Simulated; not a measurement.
# O on a Ta(100) slab cut from the Im-3m phase: a line through an energy map, part 2 of 2

One line of a two-coordinate grid on O on a Ta(100) slab cut from the Im-3m phase (4 atoms of substrate and one adsorbate in a 1 × 1 cell): height of O5 above the plane of Ta4 is varied, at position of O5 along the first surface vector, from above Ta4 = 0.00 Å.

DFT PBE, scalar-relativistic, plane waves, PAW. The steps go on from the part before.

### 5 Grid point (0.00 Å, 2.51 Å)

Contents of input.yaml:

```yaml
crystal:
  lattice:
    - [3.3189671338, 0.0, 0.0]
    - [0.0, 3.3189671338, 0.0]
    - [0.0, 0.0, 21.7996559829]
  atoms:
    - { symbol: Ta, position: [0.5, 0.5, 0.1834891341] }
    - { symbol: Ta, position: [0.0, 0.0, 0.2596134348] }
    - { symbol: Ta, position: [0.5, 0.5, 0.3351487972] }
    - { symbol: Ta, position: [0.0, 0.0, 0.4036603142] }
    - { symbol: O, position: [0.0, 0.0, 0.5187997458], spin: 2.0 }
basis:
  ecutwfc: 420
kpoints:
  mp_grid: { grid: [8, 8, 1] }
hamiltonian:
  xc: pbe
  pseudopotentials: { kind: paw, paw: { folder: soft_1 } }
scf:
  occupations: { method: gaussian, width: 0.1 }
output:
  forces: true
  eigenvalues: true
  populations: true
magnetization:
  spin_polarized: true
efield:
  axis: 3
  dipole_correction: true
  ramp_width: 0.04
```

Launch:

```bash
> dft run input.yaml --threads 1 --pin off --max-ram 3072MiB --backend cpu --events-out ev --progress --plain --runs-dir out
```

Log, shortened:

```text
Warning: RAYON_NUM_THREADS=1 ignored (pool sized by the plan → 1); use --threads N
[...]
Pseudopotentials: kind: paw
Pseudopotential: Ta, paw, valence charge 13, recommended cutoff 420 eV (normal), <dir>
Pseudopotential: O, paw, valence charge 6, recommended cutoff 420 eV (normal), <dir>
Functional definition: PBE
[...]
Crystal: 5 atoms, lattice volume = 240.135 Å³
Basis set: ecut = 420 eV, 4721 PW (Γ), exchange–correlation on 48×48×300 points (8 copies of the dense FFT grid, shifted against one another)
Bands: 36, of which v1, the nominal top of the filled ones, is band 29 counted from 1 (28 counted from 0)
Symmetry: 8 space group operations
k-points: 15 of 64
[...]
Starting moments: Σ|m| = 2 μB on 1 of 5 sites
[...]
Free energy (F): -40293.495863 eV
[...]
E sigma→0 (E₀):  -40293.482102 eV
Entropy (-TS):   -0.027521 eV (-5.504 meV/atom)
Fermi energy:    1.717475 eV
Dipole field:    D = -0.210284 V/Å  (p = -0.279062 e·Å, saw-weighted, corrected)
Work function:   Φ+ = 8.6168 eV   Φ− = 4.0327 eV
Levels:          The Fermi level and band energies are counted from a zero that moves with the ramp; work functions are not
[...]
--- Forces (eV/Å), atoms counted from 1 ---
  atom   1  Ta    -0.00000000     0.00000000     0.85779664
  atom   2  Ta     0.00000000     0.00000000    -0.99747962
  atom   3  Ta    -0.00000000     0.00000000    -0.79665647
  atom   4  Ta     0.00000000     0.00000000     4.32444520
  atom   5  O      0.00000000     0.00000000    -3.38815503
[...]
--- Band table (eV; the first three rows and the last of 30) ---
[...]
--- Löwdin populations: 5 sites ---
  site symbol       q [e]    m [muB]
     0     Ta     12.8901    -0.0164
     1     Ta     12.8780     0.0228
     2     Ta     12.9911     0.0359
     3     Ta     12.5064    -0.2415
     4      O      6.2873     1.3066
  spilling = 0.007706 (of n_electrons = 58.000000)
```

It took 19 s on 1 thread of Intel Xeon 6975P-C (Granite Rapids), shared host; peak memory 0.56 GiB.

From the log: work function 8.62 eV (top face), 4.03 eV (bottom face); dipole along +c -0.279 e·Å per cell.

### 6 Grid point (0.00 Å, 2.91 Å)

input.yaml: that of step 5 with these lines changed.

```diff
@@ -10,3 +10,3 @@
     - { symbol: Ta, position: [0.0, 0.0, 0.4036603142] }
-    - { symbol: O, position: [0.0, 0.0, 0.5187997458], spin: 2.0 }
+    - { symbol: O, position: [0.0, 0.0, 0.5371486592], spin: 2.0 }
 basis:
```

Launch:

```bash
> dft run input.yaml --threads 1 --pin off --max-ram 3072MiB --backend cpu --events-out ev --progress --plain --runs-dir out
```

Log, shortened:

```text
[...]
SCF converged after 13 iterations
Magnetization: 1.5267 μB (29.7634 up, 28.2366 down)
Absolute magnetization: 1.7582 μB (∫|ρ↑−ρ↓|, with the PAW one-centre terms)
Spin contamination: 0.1387 ħ² per cell (⟨S²⟩ above its minimum at these occupations)
Per-site moments (μB) at R_I (Å): [(0.005235924133888969, 1.185652814102195), (0.012885095356791632, 1.182603104831775), (0.013423720182713133, 1.1474913563684161), (-0.04390135333677457, 1.1474913563684161), (1.5195991561739854, 1.2003749994747508)]
Free energy (F): -40292.451588 eV
[...]
E sigma→0 (E₀):  -40292.437559 eV
Entropy (-TS):   -0.028057 eV (-5.611 meV/atom)
Fermi energy:    1.911224 eV
Dipole field:    D = -0.190420 V/Å  (p = -0.252701 e·Å, saw-weighted, corrected)
Work function:   Φ+ = 8.2026 eV   Φ− = 4.0514 eV
Levels:          The Fermi level and band energies are counted from a zero that moves with the ramp; work functions are not
[...]
--- Forces (eV/Å), atoms counted from 1 ---
  atom   1  Ta    -0.00000000     0.00000000     0.74967719
  atom   2  Ta    -0.00000000     0.00000000    -0.86530555
  atom   3  Ta     0.00000000     0.00000000    -0.31329129
  atom   4  Ta     0.00000000     0.00000000     2.37166764
  atom   5  O     -0.00000000     0.00000000    -1.94271182
[...]
--- Band table (eV; the first three rows and the last of 30) ---
[...]
--- Löwdin populations: 5 sites ---
  site symbol       q [e]    m [muB]
     0     Ta     12.8912     0.0138
     1     Ta     12.8590     0.0168
     2     Ta     12.9673     0.0151
     3     Ta     12.5915    -0.0952
     4      O      6.2322     1.5755
  spilling = 0.007910 (of n_electrons = 58.000000)
```

It took 19 s on 1 thread of Intel Xeon 6975P-C (Granite Rapids), shared host; peak memory 0.56 GiB.

This gives work function 8.20 eV (top face), 4.05 eV (bottom face); dipole along +c -0.253 e·Å per cell.

### 7 Point (0.00 Å, 3.41 Å)

input.yaml: that of step 6 with these lines changed.

```diff
@@ -10,3 +10,3 @@
     - { symbol: Ta, position: [0.0, 0.0, 0.4036603142] }
-    - { symbol: O, position: [0.0, 0.0, 0.5371486592], spin: 2.0 }
+    - { symbol: O, position: [0.0, 0.0, 0.560084801], spin: 2.0 }
 basis:
```

Launch:

```bash
> dft run input.yaml --threads 1 --pin off --max-ram 3072MiB --backend cpu --events-out ev --progress --plain --runs-dir out
```

Log, shortened:

```text
[...]
SCF converged after 14 iterations
Magnetization: 1.7003 μB (29.8501 up, 28.1499 down)
Absolute magnetization: 1.8475 μB (∫|ρ↑−ρ↓|, with the PAW one-centre terms)
Spin contamination: 0.1111 ħ² per cell (⟨S²⟩ above its minimum at these occupations)
Per-site moments (μB) at R_I (Å): [(0.006130320805911968, 1.185652814102195), (0.002120755338873439, 1.182603104831775), (-0.0012211713834614471, 1.1474913563684161), (-0.01621670626757687, 1.1474913563684161), (1.7076893279153336, 1.3690739426925)]
Free energy (F): -40291.754092 eV
[...]
E sigma→0 (E₀):  -40291.739108 eV
Entropy (-TS):   -0.029968 eV (-5.994 meV/atom)
Fermi energy:    2.044047 eV
Dipole field:    D = -0.179118 V/Å  (p = -0.237702 e·Å, saw-weighted, corrected)
Work function:   Φ+ = 7.9593 eV   Φ− = 4.0546 eV
Levels:          The Fermi level and band energies are counted from a zero that moves with the ramp; work functions are not
Vacuum region:   at the solve's end the planar-averaged density reaches 1.10e-5 e/Å³ inside the ramp window [0.8059, 0.9377] (bound 1e-5 e/Å³), and -2.75e-6 e/Å³ on another of its planes
[...]
--- Forces (eV/Å), atoms counted from 1 ---
  atom   1  Ta     0.00000000     0.00000000     0.71787964
  atom   2  Ta    -0.00000000     0.00000000    -0.78835287
  atom   3  Ta    -0.00000000     0.00000000    -0.05954843
  atom   4  Ta     0.00000000     0.00000000     1.08126464
  atom   5  O     -0.00000000     0.00000000    -0.95120578
[...]
--- Band table (eV; the first three rows and the last of 30) ---
[...]
--- Löwdin populations: 5 sites ---
  site symbol       q [e]    m [muB]
     0     Ta     12.8809     0.0128
     1     Ta     12.8492     0.0032
     2     Ta     12.9426    -0.0052
     3     Ta     12.6837    -0.0472
     4      O      6.1773     1.7391
  spilling = 0.008041 (of n_electrons = 58.000000)
```

It took 24 s on 1 thread of Intel Xeon 6975P-C (Granite Rapids), shared host; peak memory 0.54 GiB.

From the log: work function 7.96 eV (top face), 4.05 eV (bottom face); dipole along +c -0.238 e·Å per cell.

### 8 The run at (0.00 Å, 4.11 Å)

input.yaml: that of step 7 with these lines changed.

```diff
@@ -10,3 +10,3 @@
     - { symbol: Ta, position: [0.0, 0.0, 0.4036603142] }
-    - { symbol: O, position: [0.0, 0.0, 0.560084801], spin: 2.0 }
+    - { symbol: O, position: [0.0, 0.0, 0.5921953995], spin: 2.0 }
 basis:
```

Launch:

```bash
> dft run input.yaml --threads 1 --pin off --max-ram 3072MiB --backend cpu --events-out ev --progress --plain --runs-dir out
```

Log, shortened:

```text
Warning: RAYON_NUM_THREADS=1 ignored (pool sized by the plan → 1); use --threads N
[...]
Pseudopotentials: kind: paw
Pseudopotential: Ta, paw, valence charge 13, recommended cutoff 420 eV (normal), <dir>
Pseudopotential: O, paw, valence charge 6, recommended cutoff 420 eV (normal), <dir>
Functional definition: PBE
[...]
Crystal: 5 atoms, lattice volume = 240.135 Å³
Basis set: ecut = 420 eV, 4721 PW (Γ), exchange–correlation on 48×48×300 points (8 copies of the dense FFT grid, shifted against one another)
Bands: 36, of which v1, the nominal top of the filled ones, is band 29 counted from 1 (28 counted from 0)
Symmetry: 8 space group operations
k-points: 15 of 64
[...]
Starting moments: Σ|m| = 2 μB on 1 of 5 sites
[...]
SCF iter   1: F=—  HF=-40295.576341 eV  |F-HF|=—  |Δ(HF+E_count)|=         —  Δρ=2.40e-2 (↑2.32e-2 ↓2.40e-2)  dr2=3.96e1  dr2_m=1.44e-2  M=1.668 μB ∫|m|=1.729 μB  β_m=1.00  ethr=3.10e-3  p=0.000 e·Å  D=9.93e-7 V/Å  ΔV_dip=-0.00 eV  dr2_dipole=4.06e0  V_vac-E_F(+/−)=6.79/6.79 eV  ⟨swp⟩=8.6 [...]
WARN: efield: at this solve's end the planar-averaged density reaches 2.30e-5 e/Å³ inside the ramp window [0.8220, 0.9537] (bound 1e-5 e/Å³); the window's nearer edge stands 5.01 Å from this solve's nearest atom along the axis. Its work functions, free energy, forces, stress, dipole, [...]
Free energy (F): -40291.340009 eV
[...]
E sigma→0 (E₀):  -40291.326339 eV
Entropy (-TS):   -0.027339 eV (-5.468 meV/atom)
Fermi energy:    2.144545 eV
Dipole field:    D = -0.173682 V/Å  (p = -0.230488 e·Å, saw-weighted, corrected)
Work function:   Φ+ = 7.8287 eV   Φ− = 4.0422 eV
Levels:          The Fermi level and band energies are counted from a zero that moves with the ramp; work functions are not
Vacuum region:   at the solve's end the planar-averaged density reaches 2.30e-5 e/Å³ inside the ramp window [0.8220, 0.9537] (bound 1e-5 e/Å³)
[...]
--- Forces (eV/Å), atoms counted from 1 ---
  atom   1  Ta     0.00000000     0.00000000     0.74268596
  atom   2  Ta     0.00000000     0.00000000    -0.78002795
  atom   3  Ta     0.00000000     0.00000000     0.07519881
  atom   4  Ta     0.00000000     0.00000000     0.30032937
  atom   5  O     -0.00000000     0.00000000    -0.33814471
[...]
--- Band table (eV; the first three rows and the last of 30) ---
[...]
--- Löwdin populations: 5 sites ---
  site symbol       q [e]    m [muB]
     0     Ta     12.8764     0.0075
     1     Ta     12.8436    -0.0016
     2     Ta     12.9309    -0.0037
     3     Ta     12.7526    -0.0184
     4      O      6.1263     1.8463
  spilling = 0.008105 (of n_electrons = 58.000000)
```

It took 20 s on 1 thread of Intel Xeon 6975P-C (Granite Rapids), shared host; peak memory 0.56 GiB.

From the log: work function 7.83 eV (top face), 4.04 eV (bottom face); dipole along +c -0.230 e·Å per cell.

### 9 Results

This closing draws on all 2 parts.

| height of O5 above the plane of Ta4 (Å) | step | energy (eV) | slope (eV per Å) | magnetic moment (μB per cell) | work function of the top face (eV) | dipole moment (e·Å) |
| --- | --- | --- | --- | --- | --- | --- |
| 1.87 | 3 | 0.0 | 4.22 | 0.00 | 9.26 | −0.323 |
| 2.19 | 4 | 1.7 | 4.94 | 0.58 | 9.09 | −0.309 |
| 2.51 | 5 | 3.0 | 3.39 | 1.10 | 8.62 | −0.279 |
| 2.91 | 6 | 4.1 | 1.94 | 1.53 | 8.20 | −0.253 |
| 3.41 | 7 | 4.8 | 0.95 | 1.70 | 7.96 | −0.238 |
| 4.11 | 8 | 5.2 | 0.34 | 1.83 | 7.83 | −0.231 |

Energies count from the lowest point of the line. Slopes come from the forces (and the stress, where the cell changes), not from differences of energies.

**Reading.** Along this line the energy keeps falling to 1.87 Å, the edge of the range. The highest point computed, at 4.11 Å, lies 5.2 eV above the lowest. This is one cut through a surface in two coordinates; the map's lowest point lies off it. The host is rigid and the atom is kept to this plane, so wells and barriers of the map are not those of diffusion. The runs treat Ta without spin-orbit coupling.
